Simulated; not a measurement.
# Ca4Au: a trial structure relaxed, part 2 of 3

Aim: relax a trial structure of Ca4Au and see where it ends.

DFT PBE, scalar-relativistic, plane waves, PAW. The steps go on from the part before.

### Step 3. Coarse relaxation

input.yaml reads:

```yaml
crystal:
  lattice:
    - [-3.08483536, 3.08483536, 3.08483536]
    - [3.08483536, -3.08483536, 3.08483536]
    - [3.08483536, 3.08483536, -3.08483536]
  atoms:
    - { symbol: Ca, position: [0.0, 0.0, 0.5] }
    - { symbol: Ca, position: [0.5, 0.0, 0.0] }
    - { symbol: Ca, position: [0.0, 0.5, 0.0] }
    - { symbol: Ca, position: [0.5, 0.5, 0.5] }
    - { symbol: Au, position: [0.0, 0.0, 0.0] }
basis:
  ecutwfc: 420
kpoints:
  mp_grid: { grid: [4, 4, 4] }
hamiltonian:
  xc: pbe
scf:
  occupations: { method: gaussian, width: 0.1 }
  lower_state_search: "off"
output:
  forces: true
  stress: true
  eigenvalues: true
relax:
  adjacent_minimum: "off"
  f_tol: 0.04
  max_steps: 70
  cell: { stress_tol: 0.4 }
```

Launch:

```console
dft run input.yaml --threads 1 --pin off --max-ram 2560MiB --backend cpu --events-out ev --progress --plain --runs-dir out
```

Output:

```text
Warning: RAYON_NUM_THREADS=1 ignored (pool sized by the plan → 1); use --threads N
Engine: dft, aarch64-unknown-linux-gnu
Pseudopotentials: kind: paw
Pseudopotential: Ca, paw, valence charge 10, recommended cutoff 420 eV (normal), Ca.paw
Pseudopotential: Au, paw, valence charge 19, recommended cutoff 420 eV (normal), Au.paw
Functional definition: PBE
  parameter kappa = 0.804
  parameter beta = 0.06672455060314922
  exchange = pbe_x(kappa = kappa, mu = beta*pi^2/3)
  correlation = pbe_c(beta = beta)
Crystal: 5 atoms, lattice volume = 117.424 Å³
Basis set: ecut = 420 eV, 2315 PW (Γ), exchange–correlation on 72×72×72 points (8 copies of the dense FFT grid, shifted against one another)
Bands: 36, of which v1, the nominal top of the filled ones, is band 30 counted from 1 (29 counted from 0)
Symmetry: 48 space group operations
Space group: Im-3m (ITA 229), of the structure as read, at distance tolerance 4.9e-5 Å
k-points: 8 of 64
Non-local potential: Ca, projectors of the file, l = 0: 3, l = 1: 2, l = 2: 2
Non-local potential: Au, projectors of the file, l = 0: 3, l = 1: 2, l = 2: 2, l = 3: 1
PAW form: soft (Blöchl's): semilocal exchange-correlation on the pseudo side does not see the compensation charge
PAW one-centre angular grid: Ca, 110 points (default); XC on 64 Gauss nodes
PAW one-centre angular grid: Au, 590 points (default); XC on 64 Gauss nodes
Initial density: superposition of atomic densities (neutral atoms: chi_scale 0, normalization atom), corrected by the library's trained network
Initial wavefunctions: pseudopotential atomic-orbital guess
Functional: x = pbe(κ = 0.804, μ = 0.2195149727645171), c = pbe(β = 0.06672455060314922)
SCF iter   1: F=—  HF=-20414.096230 eV  |F-HF|=—  |Δ(HF+E_count)|=         —  Δρ=3.91e-3  dr2=2.81e-2  ethr=1.77e-3  ⟨swp⟩=9.1  Hψ=1312  notcnv=0
preconditioner: auto → Resta (q_TF=auto, 2.433 Å⁻¹)  ε∞=8.3  [insulator: Δε(μ)=0.147 eV  Ē_g=5.526 eV  σ=0.100 eV  W_gap=0.56  n_scr=18 (ndim 8)  ℏωp=14.9 eV  f_vac=0.000  D(μ)=1.68/eV (n_scr^D=12)  ε∞_Penn≈8.3]
SCF iter   2: F=—  HF=-20414.094160 eV  |F-HF|=—  |Δ(HF+E_count)|=   2.07e-3  Δρ=2.08e-3  dr2=4.67e-3  ethr=4.76e-5  ⟨swp⟩=2.0  Hψ=413  notcnv=0
SCF iter   3: F=—  HF=-20414.094747 eV  |F-HF|=—  |Δ(HF+E_count)|=   5.87e-4  Δρ=7.94e-4  dr2=6.58e-4  ethr=7.91e-6  ⟨swp⟩=2.0  Hψ=317  notcnv=0
SCF iter   4: F=—  HF=-20414.095026 eV  |F-HF|=—  |Δ(HF+E_count)|=   2.79e-4  Δρ=1.76e-4  dr2=5.21e-5  ethr=1.12e-6  ⟨swp⟩=2.0  Hψ=340  notcnv=0
SCF iter   5: F=—  HF=-20414.095026 eV  |F-HF|=—  |Δ(HF+E_count)|=   3.64e-7  Δρ=2.54e-5  dr2=7.35e-7  ethr=8.84e-8  ⟨swp⟩=2.0  Hψ=330  notcnv=0
SCF iter   6: F=-20414.095026 eV  HF=-20414.095026 eV  |F-HF|=4.86e-8  |Δ(HF+E_count)|=   1.06e-8  Δρ=7.02e-6  dr2=6.81e-8  ethr=1.69e-10  ⟨swp⟩=9.4  Hψ=1364  notcnv=0
SCF 1 converged in 6 iterations: F = -20414.095026 eV  dr2 = 6.81e-8
relax step   1: F+E_penalty+E_count = -20414.09502612 eV  Δ(F+E_penalty+E_count) = +0.000e0 eV  max|allowed force component| = 1.757e-29 eV/Å  Δτ_max = 0.0000 Å  P = +25.355 GPa  Ω = 117.424 Å³  (6 SCF iters, dr2 threshold 1.00e-7 eV, accepted)
Crystal: 5 atoms, lattice volume = 135.448 Å³
Basis set: ecut = 420 eV, 2659 PW (Γ), exchange–correlation on 72×72×72 points (8 copies of the dense FFT grid, shifted against one another)
Initial density: handed on by an earlier stage of this run
Initial wavefunctions: those handed on with the density
iter 1 solved again at ethr=2.00e-3 eV; its pass at ethr=3.10e-3 eV (dr2=1.18e0 eV) is discarded
SCF iter   1: F=—  HF=-20416.486116 eV  |F-HF|=—  |Δ(HF+E_count)|=         —  Δρ=1.78e-2  dr2=1.20e0  ethr=2.00e-3  ⟨swp⟩=1.0  Hψ=1597  notcnv=0
preconditioner: auto → Resta (q_TF=auto, 2.375 Å⁻¹)  ε∞=6.7  [insulator: Δε(μ)=0.142 eV  Ē_g=5.801 eV  σ=0.100 eV  W_gap=0.62  n_scr=18 (ndim 8)  ℏωp=13.9 eV  f_vac=0.000  D(μ)=2.26/eV (n_scr^D=12)  ε∞_Penn≈6.7]
SCF iter   2: F=—  HF=-20416.206851 eV  |F-HF|=—  |Δ(HF+E_count)|=   2.79e-1  Δρ=6.61e-3  dr2=6.65e-2  ethr=2.00e-3  ⟨swp⟩=2.0  Hψ=415  notcnv=0
SCF iter   3: F=—  HF=-20416.189588 eV  |F-HF|=—  |Δ(HF+E_count)|=   1.73e-2  Δρ=2.95e-3  dr2=1.01e-2  ethr=1.13e-4  ⟨swp⟩=1.9  Hψ=381  notcnv=0
SCF iter   4: F=—  HF=-20416.187678 eV  |F-HF|=—  |Δ(HF+E_count)|=   1.91e-3  Δρ=5.20e-4  dr2=5.17e-4  ethr=1.72e-5  ⟨swp⟩=2.0  Hψ=516  notcnv=0
SCF iter   5: F=—  HF=-20416.187690 eV  |F-HF|=—  |Δ(HF+E_count)|=   1.29e-5  Δρ=1.16e-4  dr2=2.26e-5  ethr=8.76e-7  ⟨swp⟩=2.0  Hψ=358  notcnv=0
SCF iter   6: F=—  HF=-20416.187670 eV  |F-HF|=—  |Δ(HF+E_count)|=   2.00e-5  Δρ=2.07e-5  dr2=4.88e-7  ethr=8.47e-10  ⟨swp⟩=8.5  Hψ=1484  notcnv=0
SCF iter   7: F=-20416.187671 eV  HF=-20416.187671 eV  |F-HF|=8.51e-9  |Δ(HF+E_count)|=   1.84e-7  Δρ=4.82e-6  dr2=4.36e-8  ethr=8.27e-10  ⟨swp⟩=2.2  Hψ=895  notcnv=0
SCF 2 converged in 7 iterations: F = -20416.187671 eV  dr2 = 4.36e-8
relax step   2: F+E_penalty+E_count = -20416.18767059 eV  Δ(F+E_penalty+E_count) = -2.093e0 eV  max|allowed force component| = 8.793e-29 eV/Å  Δτ_max = 0.0000 Å  P = +13.017 GPa  Ω = 135.448 Å³  energy of the carried Pulay correction = -1.853e-3 eV  (7 SCF iters, dr2 threshold 5.00e-7 eV, accepted)
Crystal: 5 atoms, lattice volume = 155.228 Å³
Basis set: ecut = 420 eV, 3055 PW (Γ), exchange–correlation on 72×72×72 points (8 copies of the dense FFT grid, shifted against one another)
iter 1 solved again at ethr=2.05e-3 eV; its pass at ethr=3.10e-3 eV (dr2=1.21e0 eV) is discarded
SCF iter   1: F=—  HF=-20417.567442 eV  |F-HF|=—  |Δ(HF+E_count)|=         —  Δρ=1.66e-2  dr2=1.23e0  ethr=2.05e-3  ⟨swp⟩=1.0  Hψ=1637  notcnv=0
preconditioner: auto → Resta (q_TF=auto, 2.322 Å⁻¹)  ε∞=6.8  [insulator: Δε(μ)=0.153 eV  Ē_g=5.418 eV  σ=0.100 eV  W_gap=0.71  n_scr=42 (ndim 8)  ℏωp=13.0 eV  f_vac=0.000  D(μ)=4.20/eV (n_scr^D=18)  ε∞_Penn≈6.8]
SCF iter   2: F=—  HF=-20417.286505 eV  |F-HF|=—  |Δ(HF+E_count)|=   2.81e-1  Δρ=6.01e-3  dr2=5.97e-2  ethr=2.05e-3  ⟨swp⟩=2.1  Hψ=417  notcnv=0
SCF iter   3: F=—  HF=-20417.271073 eV  |F-HF|=—  |Δ(HF+E_count)|=   1.54e-2  Δρ=2.74e-3  dr2=1.05e-2  ethr=1.01e-4  ⟨swp⟩=1.9  Hψ=379  notcnv=0
SCF iter   4: F=—  HF=-20417.268989 eV  |F-HF|=—  |Δ(HF+E_count)|=   2.08e-3  Δρ=4.77e-4  dr2=6.10e-4  ethr=1.78e-5  ⟨swp⟩=2.1  Hψ=516  notcnv=0
SCF iter   5: F=—  HF=-20417.268993 eV  |F-HF|=—  |Δ(HF+E_count)|=   4.27e-6  Δρ=9.91e-5  dr2=2.10e-5  ethr=1.03e-6  ⟨swp⟩=2.0  Hψ=336  notcnv=0
SCF iter   6: F=—  HF=-20417.269014 eV  |F-HF|=—  |Δ(HF+E_count)|=   2.08e-5  Δρ=2.15e-5  dr2=7.19e-7  ethr=3.56e-8  ⟨swp⟩=2.0  Hψ=352  notcnv=0
SCF iter   7: F=-20417.269014 eV  HF=-20417.269014 eV  |F-HF|=5.45e-9  |Δ(HF+E_count)|=   2.67e-7  Δρ=4.33e-6  dr2=4.54e-8  ethr=8.47e-10  ⟨swp⟩=8.9  Hψ=1234  notcnv=0
SCF 3 converged in 7 iterations: F = -20417.269014 eV  dr2 = 4.54e-8
relax step   3: F+E_penalty+E_count = -20417.26901383 eV  Δ(F+E_penalty+E_count) = -1.081e0 eV  max|allowed force component| = 2.240e-29 eV/Å  Δτ_max = 0.0000 Å  P = +5.242 GPa  Ω = 155.228 Å³  energy of the carried Pulay correction = -3.607e-3 eV  (7 SCF iters, dr2 threshold 5.00e-7 eV, accepted)
Crystal: 5 atoms, lattice volume = 177.425 Å³
Basis set: ecut = 420 eV, 3463 PW (Γ), exchange–correlation on 72×72×72 points (8 copies of the dense FFT grid, shifted against one another)
iter 1 solved again at ethr=2.29e-3 eV; its pass at ethr=3.10e-3 eV (dr2=1.35e0 eV) is discarded
SCF iter   1: F=—  HF=-20417.925801 eV  |F-HF|=—  |Δ(HF+E_count)|=         —  Δρ=1.58e-2  dr2=1.37e0  ethr=2.29e-3  ⟨swp⟩=1.0  Hψ=1657  notcnv=0
preconditioner: auto → Kerker (q_TF=auto, 2.271 Å⁻¹)  [metal: Δε(μ)=0.097 eV  Ē_g=5.141 eV  σ=0.100 eV  W_gap=0.46  n_scr=42 (ndim 8)  ℏωp=12.2 eV  f_vac=0.000  D(μ)=8.46/eV (n_scr^D=78)]
SCF iter   2: F=—  HF=-20417.655533 eV  |F-HF|=—  |Δ(HF+E_count)|=   2.70e-1  Δρ=6.30e-3  dr2=1.89e-1  ethr=2.29e-3  ⟨swp⟩=2.1  Hψ=413  notcnv=0
SCF iter   3: F=—  HF=-20417.612059 eV  |F-HF|=—  |Δ(HF+E_count)|=   4.35e-2  Δρ=2.49e-3  dr2=1.73e-2  ethr=3.20e-4  ⟨swp⟩=2.0  Hψ=418  notcnv=0
SCF iter   4: F=—  HF=-20417.608430 eV  |F-HF|=—  |Δ(HF+E_count)|=   3.63e-3  Δρ=4.34e-4  dr2=4.11e-4  ethr=2.93e-5  ⟨swp⟩=2.1  Hψ=520  notcnv=0
SCF iter   5: F=—  HF=-20417.608532 eV  |F-HF|=—  |Δ(HF+E_count)|=   1.02e-4  Δρ=1.17e-4  dr2=4.57e-5  ethr=6.97e-7  ⟨swp⟩=2.0  Hψ=312  notcnv=0  defer=1
SCF iter   6: F=—  HF=-20417.608538 eV  |F-HF|=—  |Δ(HF+E_count)|=   6.07e-6  Δρ=2.50e-5  dr2=2.74e-6  ethr=7.74e-8  ⟨swp⟩=2.0  Hψ=322  notcnv=0  defer=1
SCF iter   7: F=-20417.608538 eV  HF=-20417.608538 eV  |F-HF|=1.13e-8  |Δ(HF+E_count)|=   1.18e-8  Δρ=6.06e-6  dr2=8.25e-8  ethr=8.47e-10  ⟨swp⟩=10.1  Hψ=1561  notcnv=0
SCF 4 converged in 7 iterations: F = -20417.608538 eV  dr2 = 8.25e-8
relax step   4: F+E_penalty+E_count = -20417.60853820 eV  Δ(F+E_penalty+E_count) = -3.395e-1 eV  max|allowed force component| = 6.647e-29 eV/Å  Δτ_max = 0.0000 Å  P = +0.104 GPa  Ω = 177.425 Å³  energy of the carried Pulay correction = -5.302e-3 eV  (7 SCF iters, dr2 threshold 5.00e-7 eV, accepted)
Basis set: ecut = 420 eV, 3463 PW (Γ), exchange–correlation on 90×90×90 points (8 copies of the dense FFT grid, shifted against one another)
Initial wavefunctions: pseudopotential atomic-orbital guess (no wavefunctions were taken with the density)
iter 1 solved again at ethr=2.25e-6 eV; its pass at ethr=3.10e-3 eV (dr2=1.33e-3 eV) is discarded
SCF iter   1: F=—  HF=-20417.633326 eV  |F-HF|=—  |Δ(HF+E_count)|=         —  Δρ=2.51e-3  dr2=9.16e-4  ethr=2.25e-6  ⟨swp⟩=3.5  Hψ=2071  notcnv=0
preconditioner: auto → Kerker (q_TF=auto, 2.271 Å⁻¹)  [metal: Δε(μ)=0.075 eV  Ē_g=4.434 eV  σ=0.100 eV  W_gap=0.39  n_scr=42 (ndim 8)  ℏωp=12.2 eV  f_vac=0.000  D(μ)=6.16/eV (n_scr^D=42)]
SCF iter   2: F=—  HF=-20417.660699 eV  |F-HF|=—  |Δ(HF+E_count)|=   2.74e-2  Δρ=1.25e-3  dr2=1.62e-4  ethr=1.55e-6  ⟨swp⟩=2.0  Hψ=518  notcnv=0
SCF iter   3: F=—  HF=-20417.669456 eV  |F-HF|=—  |Δ(HF+E_count)|=   8.76e-3  Δρ=3.39e-4  dr2=1.43e-5  ethr=2.75e-7  ⟨swp⟩=2.0  Hψ=354  notcnv=0
SCF iter   4: F=—  HF=-20417.670130 eV  |F-HF|=—  |Δ(HF+E_count)|=   6.74e-4  Δρ=1.48e-5  dr2=5.52e-7  ethr=2.42e-8  ⟨swp⟩=2.0  Hψ=522  notcnv=0
SCF iter   5: F=—  HF=-20417.670266 eV  |F-HF|=—  |Δ(HF+E_count)|=   1.36e-4  Δρ=3.22e-6  dr2=4.57e-8  ethr=9.36e-10  ⟨swp⟩=2.0  Hψ=364  notcnv=0
SCF iter   6: F=-20417.670266 eV  HF=-20417.670266 eV  |F-HF|=9.93e-10  |Δ(HF+E_count)|=  5.46e-11  Δρ=1.08e-6  dr2=3.10e-9  ethr=5.42e-12  ⟨swp⟩=3.8  Hψ=1129  notcnv=0
SCF 5 converged in 6 iterations: F = -20417.670266 eV  dr2 = 3.10e-9
relax step   5: F+E_penalty+E_count = -20417.67026615 eV  Δ(F+E_penalty+E_count) = -6.173e-2 eV  max|allowed force component| = 7.615e-29 eV/Å  Δτ_max = 0.0000 Å  P = +0.782 GPa  Ω = 177.425 Å³  stress off target by 7.82e-1 GPa  SCF on the basis re-selected at this cell (its energy is not comparable with the rows above)  (6 SCF iters)
basis re-selected at this cell: Δ(F+E_penalty+E_count) = -6.173e-2 eV, ΔP = +0.678 GPa vs the last step (what re-selecting the basis moved, of the pressure what is left beyond the Pulay correction that the steps carried, after the strain that the cell walked since its last selection, with what the two solves' SCF thresholds leave and, on support functions, any second-order correction that the steps lacked; it is no measure of the basis error at this ecutwfc). The dense FFT grid was sized anew with the basis: this SCF ran on 45×45×45 points, the steps before it on 36×36×36, so part of this shift can come from that change (see relax.cell in the input reference). This SCF's stress stands 7.82e-1 GPa from its target on what of the cell is left free (relax.cell.stress_tol is 4.00e-1 GPa) and its largest allowed force component is 7.62e-29 eV/Å (relax.f_tol is 4.00e-2 eV/Å): not within both, so this SCF does not close the relaxation
Crystal: 5 atoms, lattice volume = 182.202 Å³
Basis set: ecut = 420 eV, 3559 PW (Γ), exchange–correlation on 90×90×90 points (8 copies of the dense FFT grid, shifted against one another)
iter 1 solved again at ethr=8.80e-5 eV; its pass at ethr=3.10e-3 eV (dr2=5.19e-2 eV) is discarded
SCF iter   1: F=—  HF=-20417.695790 eV  |F-HF|=—  |Δ(HF+E_count)|=         —  Δρ=3.21e-3  dr2=5.53e-2  ethr=8.80e-5  ⟨swp⟩=1.0  Hψ=1315  notcnv=0
preconditioner: auto → Kerker (q_TF=auto, 2.261 Å⁻¹)  [metal: Δε(μ)=0.030 eV  Ē_g=4.527 eV  σ=0.100 eV  W_gap=0.17  n_scr=42 (ndim 8)  ℏωp=12.0 eV  f_vac=0.000  D(μ)=7.61/eV (n_scr^D=54)]
SCF iter   2: F=—  HF=-20417.684885 eV  |F-HF|=—  |Δ(HF+E_count)|=   1.09e-2  Δρ=1.18e-3  dr2=6.81e-3  ethr=8.80e-5  ⟨swp⟩=2.0  Hψ=342  notcnv=0
SCF iter   3: F=—  HF=-20417.683474 eV  |F-HF|=—  |Δ(HF+E_count)|=   1.41e-3  Δρ=5.05e-4  dr2=8.00e-4  ethr=1.15e-5  ⟨swp⟩=2.0  Hψ=356  notcnv=0
SCF iter   4: F=—  HF=-20417.683315 eV  |F-HF|=—  |Δ(HF+E_count)|=   1.60e-4  Δρ=9.43e-5  dr2=1.75e-5  ethr=1.36e-6  ⟨swp⟩=2.1  Hψ=528  notcnv=0
SCF iter   5: F=—  HF=-20417.683469 eV  |F-HF|=—  |Δ(HF+E_count)|=   1.54e-4  Δρ=2.55e-5  dr2=2.19e-6  ethr=2.96e-8  ⟨swp⟩=2.0  Hψ=336  notcnv=0
SCF iter   6: F=-20417.683469 eV  HF=-20417.683469 eV  |F-HF|=4.39e-8  |Δ(HF+E_count)|=   2.18e-7  Δρ=6.22e-6  dr2=1.66e-7  ethr=8.47e-10  ⟨swp⟩=6.5  Hψ=1150  notcnv=0
SCF 6 converged in 6 iterations: F = -20417.683469 eV  dr2 = 1.66e-7
relax step   6: F+E_penalty+E_count = -20417.68346881 eV  Δ(F+E_penalty+E_count) = -1.320e-2 eV  max|allowed force component| = 1.578e-29 eV/Å  Δτ_max = 0.0000 Å  P = +0.143 GPa  Ω = 182.202 Å³  energy of the carried Pulay correction = -3.549e-4 eV  (6 SCF iters, dr2 threshold 5.00e-7 eV, accepted)
iter 1 solved again at ethr=7.87e-7 eV; its pass at ethr=3.10e-3 eV (dr2=4.65e-4 eV) is discarded
SCF iter   1: F=—  HF=-20417.683548 eV  |F-HF|=—  |Δ(HF+E_count)|=         —  Δρ=9.54e-5  dr2=7.92e-7  ethr=7.87e-7  ⟨swp⟩=4.0  Hψ=2047  notcnv=0
eigensolver tolerance schedule: the retry pair's looser diagonalisation over-reported the residual by 585.30 of it (diagonalisation noise at 0.17 of the residual, at the tolerance the schedule requests for it); recorded, not acted on — ethr = c·dr2/N_el stays at c = 1.0e-1
preconditioner: auto → Kerker (q_TF=auto, 2.261 Å⁻¹)  [metal: Δε(μ)=0.046 eV  Ē_g=4.400 eV  σ=0.100 eV  W_gap=0.24  n_scr=42 (ndim 8)  ℏωp=12.0 eV  f_vac=0.000  D(μ)=7.17/eV (n_scr^D=54)]
SCF iter   2: F=—  HF=-20417.683773 eV  |F-HF|=—  |Δ(HF+E_count)|=   2.25e-4  Δρ=4.84e-5  dr2=2.16e-7  ethr=1.34e-9  ⟨swp⟩=2.4  Hψ=485  notcnv=0
SCF iter   3: F=—  HF=-20417.683807 eV  |F-HF|=—  |Δ(HF+E_count)|=   3.38e-5  Δρ=5.66e-6  dr2=3.41e-8  ethr=3.66e-10  ⟨swp⟩=2.8  Hψ=512  notcnv=0
SCF iter   4: F=—  HF=-20417.683807 eV  |F-HF|=—  |Δ(HF+E_count)|=   3.12e-7  Δρ=1.66e-6  dr2=6.87e-9  ethr=5.77e-11  ⟨swp⟩=2.0  Hψ=374  notcnv=0
SCF iter   5: F=-20417.683807 eV  HF=-20417.683807 eV  |F-HF|=5.38e-10  |Δ(HF+E_count)|=   1.79e-8  Δρ=4.42e-7  dr2=7.08e-10  ethr=5.42e-12  ⟨swp⟩=6.0  Hψ=1000  notcnv=0
SCF 7 converged in 5 iterations: F = -20417.683807 eV  dr2 = 7.08e-10
relax step   7: F+E_penalty+E_count = -20417.68380704 eV  Δ(F+E_penalty+E_count) = -3.382e-4 eV  max|allowed force component| = 1.085e-29 eV/Å  Δτ_max = 0.0000 Å  P = +0.141 GPa  Ω = 182.202 Å³  stress off target by 1.41e-1 GPa  SCF on the basis re-selected at this cell (its energy is not comparable with the rows above)  (5 SCF iters)
basis re-selected at this cell: Δ(F+E_penalty+E_count) = -3.382e-4 eV, ΔP = -0.002 GPa vs the last step (what re-selecting the basis moved, of the pressure what is left beyond the Pulay correction that the steps carried, after the strain that the cell walked since its last selection, with what the two solves' SCF thresholds leave and, on support functions, any second-order correction that the steps lacked; it is no measure of the basis error at this ecutwfc). This SCF's stress stands 1.41e-1 GPa from its target on what of the cell is left free (relax.cell.stress_tol is 4.00e-1 GPa) and its largest allowed force component is 1.08e-29 eV/Å (relax.f_tol is 4.00e-2 eV/Å): within both
SCF converged after 5 iterations
Free energy (F): -20417.683807 eV
Harris-Foulkes:  -20417.683807 eV  (|F-HF|=5.38e-10)
Internal energy: -20417.647965 eV  (E = F + TS)
E sigma→0 (E₀):  -20417.665886 eV
Entropy (-TS):   -0.035842 eV (-7.168 meV/atom)
Fermi energy:    6.540497 eV
--- Per-component energies (eV) ---
  E_band       = -1124.590899
  E_kinetic    = 1710.953885
  E_local      = -7043.286487  (includes V_loc(G=0)·N_el)
  E_nonlocal   = 325.695661
  E_hartree    = 2728.380721
  E_xc         = -774.247340
  E_vxc        = -956.237193  (∫ρ·V_xc dr)
  E_paw        = -13138.528154  (= ΣΔE_a)
  E_vpaw       = -618.477931  (= ΣTr[D̂ρ^β])
  E_aug_tail   = 0.001384  (compensation charges beyond the density's cutoff)
  E_ewald      = -4226.617635
  E_smearing   = -0.035842  (= −TS)
  E_closure    = 0.000000  (closes the sum)
  Σ components = -20417.683807   (vs F -20417.683807, Δ=0.00e0)
--- Forces (eV/Å), atoms counted from 1 ---
  atom   1  Ca     0.00000000     0.00000000    -0.00000000
  atom   2  Ca     0.00000000    -0.00000000     0.00000000
  atom   3  Ca     0.00000000     0.00000000     0.00000000
  atom   4  Ca     0.00000000     0.00000000     0.00000000
  atom   5  Au    -0.00000000     0.00000000     0.00000000
  max |Σ_I F_I| component: 5.28e-29 eV/Å
--- Stress (GPa, compression-positive) ---
        0.141010      -0.000000       0.000000
        0.000000       0.141010       0.000000
       -0.000000      -0.000000       0.141010
  P = ⅓ Tr σ = 0.1410 GPa (1.410 kbar)
--- Band table (eV; the first three rows and the last of 8) ---
  k-point 0: bands = ["-99.5757", "-50.9761", "-50.9761", "-50.9761", "-35.5070", "-35.4773", "-35.4773", "-35.4773", "-16.6103", "-16.6103", "-16.6103", "-16.5645", "-16.5645", "-16.5645", "-16.4222", "-16.4222", "-16.4076", "-16.4076", "-16.4076", "-16.3244", "1.0779", "1.6872", "1.6872", "1.6872", "1.8756", "1.8756", "4.6624", "6.4955", "6.4955", "7.5395", "7.5395", "7.5395", "7.7804", "7.7804", "7.7804", "7.8006"]
  k-point 1: bands = ["-99.5757", "-50.9762", "-50.9762", "-50.9762", "-35.5026", "-35.4816", "-35.4774", "-35.4773", "-16.6025", "-16.6017", "-16.5824", "-16.5565", "-16.5539", "-16.5386", "-16.4493", "-16.4355", "-16.4323", "-16.4276", "-16.4010", "-16.3447", "1.3799", "1.7001", "1.7726", "1.7988", "1.9043", "1.9118", "4.5675", "6.0601", "6.2741", "6.6277", "7.0732", "7.4239", "7.4591", "7.8223", "7.9518", "8.2020"]
  k-point 2: bands = ["-99.5757", "-50.9762", "-50.9762", "-50.9762", "-35.4921", "-35.4918", "-35.4775", "-35.4773", "-16.5972", "-16.5957", "-16.5363", "-16.5321", "-16.5174", "-16.5135", "-16.4814", "-16.4795", "-16.4668", "-16.4562", "-16.3811", "-16.3789", "1.5929", "1.7132", "1.9223", "1.9241", "1.9494", "2.1399", "4.0548", "5.7316", "6.0785", "6.1159", "7.1162", "7.2604", "7.5717", "7.8450", "7.9623", "8.0763"]
  k-point 7: bands = ["-99.5757", "-50.9762", "-50.9762", "-50.9762", "-35.4917", "-35.4917", "-35.4917", "-35.4630", "-16.6336", "-16.6336", "-16.5702", "-16.5702", "-16.5702", "-16.5564", "-16.4369", "-16.4369", "-16.4369", "-16.3660", "-16.3660", "-16.3660", "1.9466", "1.9466", "1.9466", "1.9670", "1.9670", "2.5848", "4.8287", "4.8287", "4.8287", "6.2185", "6.2185", "6.9886", "6.9886", "6.9886", "7.9127", "7.9127"]
--- Relaxed structure (5 steps of the walk, 5 accepted, 2 SCFs on fresh bases) ---
  F+E_penalty+E_count = -20417.68380704 eV   max|allowed force component| = 1.085e-29 eV/Å   (the final SCF, on the basis selected at the relaxed cell)
  cell:  # Å, volume = 182.2022 Å³
    - [-3.5713402572832473, 3.5713402572832473, 3.5713402572832473]
    - [3.5713402572832473, -3.5713402572832473, 3.5713402572832473]
    - [3.5713402572832473, 3.5713402572832473, -3.5713402572832473]
  atoms:
    - { symbol: Ca, position: [0.0, 0.0, 0.5] }
    - { symbol: Ca, position: [0.5, 0.0, 0.0] }
    - { symbol: Ca, position: [0.0, 0.5, 0.0] }
    - { symbol: Ca, position: [0.5, 0.5, 0.5] }
    - { symbol: Au, position: [-8.779525220194132e-37, 9.16972634083292e-36, 5.755466533005936e-36] }
```

It took 14 s on 1 thread of Arm Neoverse V2, shared host; peak memory 0.41 GiB.

Step by step:

```
step  energy from step 1 (eV/cell)  largest force component (eV/Å)  pressure (GPa)  volume (Å³)
   1                        0.0000                          0.0000           25.35       117.42
   2                       -2.0926                          0.0000           13.02       135.45
   3                       -3.1740                          0.0000            5.24       155.23
   4                       -3.5135                          0.0000            0.10       177.42
   5                       -3.5752                          0.0000            0.78       177.42
   6                       -3.5884                          0.0000            0.14       182.20
   7                       -3.5888                          0.0000            0.14       182.20
```

Step 1 is the start. Steps 5, 7 each repeat the geometry before them on a plane-wave basis chosen anew, so the energy can jump there without any move.

Lengths and angles in the start's conventional setting:

|  | before | after | change |
| --- | --- | --- | --- |
| a (Å) | 6.170 | 7.143 | +15.8 % |
| b (Å) | 6.170 | 7.143 | +15.8 % |
| c (Å) | 6.170 | 7.143 | +15.8 % |
| volume (Å³/atom) | 23.48 | 36.44 | +55.2 % |
| shortest distance (Å) | 2.672 | 3.093 | +15.8 % |
| space group (0.01 Å) | Im-3m | Im-3m | same |

The run keeps the 48 symmetry operations of the start, so it could not have lowered the symmetry.

(Continued in part 3 of 3.)
